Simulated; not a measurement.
# BGeC (doublet): inputs that go wrong at a displaced geometry (v2)

2 inputs are run for BGeC (doublet) as typed; the log has to tell whether the result can be used and what must change.

Computed with an electronic-structure code, Gaussian basis. Level: the settings change from run to run.

18 further runs of the same task are left out: 9 that didn't finish, 9 set aside as unsound or not needed.

## 1. The system

The geometry is a PBE0/def2-TZVP stationary point (not a proven minimum) with its atoms shifted at random (size 0.100 Å). No spin-orbit coupling is included. The filled d shell of Ge may be among the frozen orbitals whatever the setting's name suggests; the logs give the count.

3 atoms, charge 0, spin multiplicity 2.

Atoms are counted from 1 here; the program's logs count them from 0.

Bond lengths: B1–C2 1.367 Å, C2–Ge3 1.768 Å. Angles: B1–C2–Ge3 170.5°.

## 2. Try 1

The input, in.yaml:

```yaml
crystal:
  periodic: [false, false, false]
  atoms:
    - {symbol: B, position_ang: [0.084376, 0.005225, 1.493598]}
    - {symbol: C, position_ang: [-0.080498, 0.013599, 0.136191]}
    - {symbol: Ge, position_ang: [-0.003878, -0.018825, -1.629789]}
basis:
  gaussian: {orbitals: "6-31G*"}
magnetization: {spin_polarized: false, initial_magnetization: 2}
correlation: {method: ccsd_t, electrons: outside_noble_gas}
scf: {omitted_lower_state_checks: [cluster_reference]}
```

Launch:

```console
$ dft run in.yaml --threads 1 --pin off --events-out ev --progress --plain --max-ram 2393MiB
```

The log of the run:

```text
Error: a molecule whose nuclei and cores have a total charge of 43 cannot have a net charge of 0 together with 2 unpaired electrons
```

Run time: 0.03 s. Hardware: 1 thread of Intel Xeon at 2.50GHz, shared host.

**Diagnosis.** The run was refused. The number of unpaired electrons doesn't fit the electron count. To mend it, make charge and initial_magnetization agree.

## 3. Try 2

The input, in.yaml:

```yaml
crystal:
  periodic: [false, false, false]
  atoms:
    - {symbol: B, position_ang: [-0.030498, 0.063599, 0.436191]}
    - {symbol: C, position_ang: [-0.080498, 0.013599, 0.136191]}
    - {symbol: Ge, position_ang: [-0.003878, -0.018825, -1.629789]}
basis:
  gaussian: {orbitals: 6-31G}
magnetization: {spin_polarized: false, initial_magnetization: 1}
correlation: {method: ccsd_t, electrons: all}
scf: {lower_state_search: light}
```

The command is unchanged.

The log of the run (excerpt; [...] marks lines left out):

```text
Functional definition: HF
  name "HF"
  cite "Fock, Z. Phys. 61, 126 (1930) doi:10.1007/BF01340294"
  parent pbe
[...]
504 factors; integrals over basis functions are off by at most 2.9e-4 eV
[...]
mean field -57799.11751225 eV, -2124.0783909263 hartree, gradient 2.3e-6 eV, S^2 0.750000; 10 other end points of the search recorded, 0 dependent functions left out
[...]
determinant -57799.11751225 eV, -2124.0783909263 hartree, with singles and doubles -57807.78658554 eV, -2124.3969734935 hartree
determinant -57799.01564163 eV, -2124.0746472500 hartree, with singles and doubles -57807.64267655 eV, -2124.3916849355 hartree
determinant -57797.39113244 eV, -2124.0149476385 hartree, with singles and doubles -57805.99635433 eV, -2124.3311837101 hartree
determinant -57797.22383170 eV, -2124.0087994495 hartree, with singles and doubles -57805.84216862 eV, -2124.3255174898 hartree
determinant -57799.11751225 eV, -2124.0783909263 hartree, with singles and doubles -57807.78833171 eV, -2124.3970376642 hartree
determinant -57799.01564163 eV, -2124.0746472500 hartree, with singles and doubles -57807.64252990 eV, -2124.3916795464 hartree
unrestricted determinant -57799.27904364 eV, -2124.0843270954 hartree, S^2 1.3588
reference -57799.11751225 eV, -2124.0783909263 hartree; 22, 21 occupied and 25, 26 virtual orbitals, 504 factors
second order -8.72881954 eV of doubles, -0.01870570 eV of singles
cycle   1  -8.67082357 eV  change   -4.1e-6 eV  update   5.0e-6
perturbative correction -0.13619976 eV, -0.0050052489 hartree
Total energy: -57807.92453558 eV, -2124.4020430642 hartree
```

Wall time 73 s (1 thread of Intel Xeon at 2.50GHz, shared host).

What is wrong: The run converged, which proves nothing about the input. One atom lies on top of another. The shortest distance is 0.31 Å, against 1.37 Å in the geometry of step 1. Its energy belongs to another geometry. To mend it, restore its position.

## 4. How the runs ended

| try | level | ended | cause | time |
| --- | --- | --- | --- | --- |
| 1 | CCSD(T) on ROHF/6-31G* | refused | the number of unpaired electrons doesn't fit the electron count | 0.03 s |
| 2 | CCSD(T) on ROHF/6-31G | converged | one atom lies on top of another | 73 s |

1 refused, 1 converged. The input that converges on a wrong geometry or spin is the dangerous one: no error points at it, so geometry and ⟨S²⟩ have to be checked.
